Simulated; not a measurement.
# ZnS: response to strain, part 2 of 2

Aim: deform ZnS (equal xx and yy strain of -3 %) and compute stress, forces and field gradients with LAPW, PAW and all-electron datasets made for the crystal.

DFT PBE; a database cell (COD). «Crystal datasets» are all-electron PAW datasets made for this crystal.

### 5 All-electron PAW on datasets made for the crystal

input.yaml

```yaml
crystal:
  lattice:
    - [3.6966688182, 0.0, 0.0]
    - [-1.8483344091, 3.2014091058, 0.0]
    - [0.0, 0.0, 6.234]
  atoms:
    - { symbol: Zn, position: [0.3333333333, 0.6666666667, 0.0] }
    - { symbol: Zn, position: [0.6666666667, 0.3333333333, 0.5] }
    - { symbol: S, position: [0.3333333333, 0.6666666667, 0.385] }
    - { symbol: S, position: [0.6666666667, 0.3333333333, 0.885] }
kpoints:
  mp_grid: { grid: [8, 8, 5] }
scf:
  occupations: { method: fermi_dirac, width: 0.03 }
hamiltonian:
  xc: pbe
  pseudopotentials: { kind: all_electron, datasets: crystal }
output:
  forces: true
  stress: true
  eigenvalues: true
  efg: { contact_densities: true }
```

Launch:

```console
dft run input.yaml --threads 1 --pin off --max-ram 4096MiB --backend cpu --events-out ev --progress --plain --runs-dir out
```

Standard output:

```text
hamiltonian.pseudopotentials.datasets: crystal makes datasets for this crystal and solves the spheres of its atoms anew in each pass: cutoff 300.0 eV, the density's 1200.0 eV; for an error of 0.50 meV an atom under PBE, 2.0 meV for the cell; an energy difference from a run of another recipe may be off by several times the error for the cell, under r2SCAN by more, where some 0.1 meV an atom stays at smaller errors; S in spheres of 1.016 Å, 6 of its electrons in bands; Zn in spheres of 1.233 Å, 12 of its electrons in bands, 8 on its site; only band paths and densities of states list, in semicore columns, the levels of the semicore shells that are solved separately: 3s of Zn, 3p of Zn
Engine: dft
Pseudopotentials: kind: all_electron
Pseudopotential: Zn, paw, valence charge 20, recommended cutoff 300 eV (normal), Koelling and Harmon's equation, gaussian nucleus
Pseudopotential: S, paw, valence charge 6, recommended cutoff 300 eV (normal), Koelling and Harmon's equation, gaussian nucleus
Functional definition: PBE
  parameter kappa = 0.804
  parameter beta = 0.06672455060314922
  exchange = pbe_x(kappa = kappa, mu = beta*pi^2/3)
  correlation = pbe_c(beta = beta)
Crystal: 4 atoms, lattice volume = 73.777 Å³
Basis set: ecut = 300 eV, 881 PW (Γ), exchange–correlation on 48×48×72 points (8 copies of the dense FFT grid, shifted against one another)
Bands: 22, of which v1, the nominal top of the filled ones, is band 18 counted from 1 (17 counted from 0)
Symmetry: 12 space group operations
Space group: P63mc (ITA 186), of the structure as read, at distance tolerance 4.2e-5 Å
k-points: 30 of 320 (time reversal used)
Non-local potential: Zn, projectors of the file, l = 0: 1, l = 1: 1, l = 2: 2
Non-local potential: S, projectors of the file, l = 0: 1, l = 1: 1, l = 2: 2
PAW form: soft (Blöchl's): semilocal exchange-correlation on the pseudo side does not see the compensation charge
PAW one-centre angular grid: Zn, 590 points (default); XC on its mesh's 1887 points in the sphere
PAW one-centre angular grid: S, 110 points (default); XC on its mesh's 1889 points in the sphere
Initial density: superposition of atomic densities (neutral atoms: chi_scale 0, normalization atom)
Initial wavefunctions: pseudopotential atomic-orbital guess
Functional: x = pbe(κ = 0.804, μ = 0.2195149727645171), c = pbe(β = 0.06672455060314922)
iter 1 solved again at ethr=7.31e-3 eV; its pass at ethr=1.00e-1 eV (dr2=2.63e0 eV) is discarded
SCF iter   1: F=—  HF=-119475.151743 eV  |F-HF|=—  |Δ(HF+E_count)|=         —  Δρ=4.67e-2  dr2=2.51e0  ethr=7.31e-3  ⟨swp⟩=2.4  Hψ=3363  notcnv=0
preconditioner: auto → Resta (q_TF=auto, 2.421 Å⁻¹)  ε∞=7.2  [insulator: Δε(μ)=2.618 eV  Ē_g=10.377 eV  σ=0.030 eV  W_gap=1.00  n_scr=22 (ndim 8)  ℏωp=25.9 eV  f_vac=0.003  D(μ)=0.00/eV (n_scr^D=0)  ε∞_Penn≈7.2]
SCF iter   2: F=—  HF=-119474.542569 eV  |F-HF|=—  |Δ(HF+E_count)|=   6.09e-1  Δρ=2.28e-2  dr2=4.79e-1  ethr=6.98e-3  ⟨swp⟩=3.0  Hψ=1466  notcnv=0
SCF iter   3: F=—  HF=-119474.496165 eV  |F-HF|=—  |Δ(HF+E_count)|=   4.64e-2  Δρ=1.29e-2  dr2=1.13e-1  ethr=1.33e-3  ⟨swp⟩=3.7  Hψ=1952  notcnv=0  defer=5
SCF iter   4: F=—  HF=-119474.427175 eV  |F-HF|=—  |Δ(HF+E_count)|=   6.90e-2  Δρ=4.89e-3  dr2=1.22e-2  ethr=3.13e-4  ⟨swp⟩=3.2  Hψ=2148  notcnv=0  defer=1
SCF iter   5: F=—  HF=-119474.428287 eV  |F-HF|=—  |Δ(HF+E_count)|=   1.11e-3  Δρ=1.74e-3  dr2=2.19e-3  ethr=3.38e-5  ⟨swp⟩=2.7  Hψ=1347  notcnv=0  defer=4
iter 6 solved again at ethr=4.32e-7 eV; its pass at ethr=6.09e-6 eV (dr2=1.56e-4 eV) is discarded
SCF iter   6: F=—  HF=-119474.432163 eV  |F-HF|=—  |Δ(HF+E_count)|=   3.88e-3  Δρ=4.01e-4  dr2=1.64e-4  ethr=4.32e-7  ⟨swp⟩=2.0  Hψ=2934  notcnv=0  defer=1
SCF iter   7: F=—  HF=-119474.432310 eV  |F-HF|=—  |Δ(HF+E_count)|=   1.46e-4  Δρ=1.73e-4  dr2=2.67e-5  ethr=4.32e-7  ⟨swp⟩=3.0  Hψ=1643  notcnv=0  defer=1
SCF iter   8: F=—  HF=-119474.432354 eV  |F-HF|=—  |Δ(HF+E_count)|=   4.45e-5  Δρ=5.11e-5  dr2=2.98e-6  ethr=7.41e-8  ⟨swp⟩=3.0  Hψ=1455  notcnv=0  defer=1
SCF iter   9: F=—  HF=-119474.432361 eV  |F-HF|=—  |Δ(HF+E_count)|=   6.93e-6  Δρ=1.08e-5  dr2=1.15e-7  ethr=8.28e-9  ⟨swp⟩=3.0  Hψ=1574  notcnv=0  defer=1
SCF iter  10: F=-119474.432361 eV  HF=-119474.432361 eV  |F-HF|=4.80e-9  |Δ(HF+E_count)|=   2.49e-7  Δρ=3.44e-6  dr2=8.63e-9  ethr=3.20e-10  ⟨swp⟩=3.0  Hψ=1755  notcnv=0  defer=1
SCF 1 converged in 10 iterations: F = -119474.432357 eV  dr2 = 8.63e-9
  Residual-converged pass: ⟨swp⟩=3.1  Hψ=1396  notcnv=0  max |occ|·‖R‖ = 6.7e-6 eV (tolerance 6.7e-6 eV)  dr2=8.67e-9  dr2_onsite=1.02e-8  max |Δocc| = 0.0e0
SCF converged after 10 iterations
Free energy (F): -119474.432357 eV
Harris-Foulkes:  -119474.432357 eV  (|F-HF|=4.80e-9)
Internal energy: -119474.432357 eV  (E = F + TS)
E sigma→0 (E₀):  -119474.432357 eV
Past the cutoff: the bands carry plane waves up to 1.75 times it, of which those up to 1.5 times it add -0.000287 eV an atom, each by itself; the spheres take 0.000303 eV an atom off the energy for waves past 1.75 times it
By the cutoff:   a pressure is off by up to 0.007 GPa (1.2 times the spheres' own share and the shells' term, over an atom's volume, and 0.004 GPa: a bound that held against runs at twice the plane waves)
Past the cutoffs: a stress includes 0.0018 GPa for waves and charges beyond them, in addition to the slope of what the spheres take
In the spheres:  the bands' charges fall short by 5.9e-6 e at most (sound up to 1e-3), those of shells solved beside the bands by 2.1e-8 e (sound up to 5e-4)
Fermi energy:    9.597822 eV
--- Per-component energies (eV) ---
  The terms above E_closure are by the made datasets' own strengths, without shells solved beside the bands.
--- Forces (eV/Å), atoms counted from 1 ---
  atom   1  Zn    -0.00000000    -0.00000000     0.60485760
  atom   2  Zn     0.00000000     0.00000000     0.60485760
  atom   3  S      0.00000000    -0.00000000    -0.60485566
  atom   4  S      0.00000000     0.00000000    -0.60485566
  max |Σ_I F_I| component: 3.88e-6 eV/Å
--- Stress (GPa, compression-positive) ---
       10.876810       0.000000       0.000000
       -0.000000      10.876810       0.000000
       -0.000000       0.000000       3.068400
  P = ⅓ Tr σ = 8.2740 GPa (82.740 kbar)
  It holds what live shells' own plane waves past their cutoff add
--- PAW observables at the nuclei: V_zz in 10²¹ V/m², potentials from the cell's mean, atoms counted from 1 ---
  atom   1  Zn V_zz =    +3.254351   η = 0.0000   by run symmetry: allowed
            electrostatic potential = -3942.363875 V   contact ρ = 166677.237902 e/Å³
  atom   2  Zn V_zz =    +3.254351   η = 0.0000   by run symmetry: allowed
            electrostatic potential = -3942.363875 V   contact ρ = 166677.237902 e/Å³
  atom   3  S  V_zz =    +0.130179   η = 0.0000   by run symmetry: allowed
            electrostatic potential = -1633.832706 V   contact ρ = 19782.320532 e/Å³
  atom   4  S  V_zz =    +0.130179   η = 0.0000   by run symmetry: allowed
            electrostatic potential = -1633.832706 V   contact ρ = 19782.320532 e/Å³
--- Band table (eV; the first three rows and the last of 30) ---
  k-point 0: bands = ["-5.3358", "-4.3781", "1.6593", "1.6593", "1.7236", "1.7236", "1.7700", "2.2351", "2.2351", "2.3200", "2.3200", "2.3941", "2.8355", "7.5123", "7.5123", "8.2224", "8.3546", "8.3546", "10.8167", "11.6595"]
  k-point 1: bands = ["-5.2576", "-4.4863", "1.6634", "1.6634", "1.7153", "1.7153", "1.7646", "2.0652", "2.2449", "2.2449", "2.3136", "2.3136", "3.5029", "7.4218", "7.5866", "7.5866", "8.2672", "8.2672", "11.5036", "11.7568"]
  k-point 2: bands = ["-5.0420", "-4.7494", "1.6762", "1.6762", "1.6960", "1.6960", "1.7683", "1.8399", "2.2687", "2.2687", "2.2950", "2.2950", "4.6542", "6.0266", "7.7867", "7.7867", "8.0461", "8.0461", "12.0130", "12.1623"]
  k-point 29: bands = ["-4.0155", "-3.9697", "1.8067", "1.8760", "1.8980", "1.9521", "2.0872", "2.0971", "2.2403", "2.2420", "2.5884", "2.6521", "3.2089", "3.3550", "4.8614", "5.3404", "6.6117", "6.8597", "12.6503", "12.9880"]
```

Wall time 19 s (1 thread of Arm Neoverse V1, shared host); peak memory 0.62 GiB.

Result: pressure 8.27 GPa; gap on the k mesh 2.46 eV; largest force 0.605 eV/Å; Vzz Zn1 3.25 (η = 0.00), S3 0.13 (η = 0.00) (10²¹ V/m²).

### 6 Side by side

Stress (GPa, compression positive):

| method | xx | yy | zz | yz | xz | xy |
| --- | --- | --- | --- | --- | --- | --- |
| LAPW | 10.88 | 10.88 | 3.07 | 0.00 | 0.00 | 0.00 |
| PAW | 10.88 | 10.88 | 3.06 | 0.00 | 0.00 | 0.00 |
| crystal datasets | 10.88 | 10.88 | 3.07 | 0.00 | 0.00 | 0.00 |

Forces (eV/Å):

| atom | LAPW x | LAPW y | LAPW z | PAW x | PAW y | PAW z | crystal datasets x | crystal datasets y | crystal datasets z |
| --- | --- | --- | --- | --- | --- | --- | --- | --- | --- |
| Zn1 | 0.000 | 0.000 | 0.605 | 0.000 | 0.000 | 0.605 | 0.000 | 0.000 | 0.605 |
| Zn2 | 0.000 | 0.000 | 0.605 | 0.000 | 0.000 | 0.605 | 0.000 | 0.000 | 0.605 |
| S3 | 0.000 | 0.000 | -0.605 | 0.000 | 0.000 | -0.605 | 0.000 | 0.000 | -0.605 |
| S4 | 0.000 | 0.000 | -0.605 | 0.000 | 0.000 | -0.605 | 0.000 | 0.000 | -0.605 |

| method | pressure (GPa) | gap on the k mesh (eV) | largest force (eV/Å) | Vzz Zn1 (10²¹ V/m²) | Vzz S3 (10²¹ V/m²) | SCF cycles, all passes |
| --- | --- | --- | --- | --- | --- | --- |
| LAPW | 8.28 | 2.46 | 0.605 | – | – | 9 |
| PAW | 8.27 | 2.46 | 0.605 | 3.25 | 0.11 | 7 |
| crystal datasets | 8.27 | 2.46 | 0.605 | 3.25 | 0.13 | 10 |

### 7 Summary of results

What follows sums up all 2 parts.

```
                                 quantity                                           value
                                 pressure  LAPW 8.28, PAW 8.27, crystal datasets 8.27 GPa
largest shear or deviatoric stress (LAPW)                                        5.21 GPa
```

**Reading.** The largest part of the stress beyond the pressure is 5.21 GPa in size, in the zz component; the atoms are carried along and not relaxed. No run of the undeformed cell stands beside it, so the pressure holds what the given cell had before the change. PAW: stress within 0.02 GPa of LAPW, forces within 1 meV/Å. Crystal datasets: stress within 0.01 GPa of LAPW, forces within 1 meV/Å.
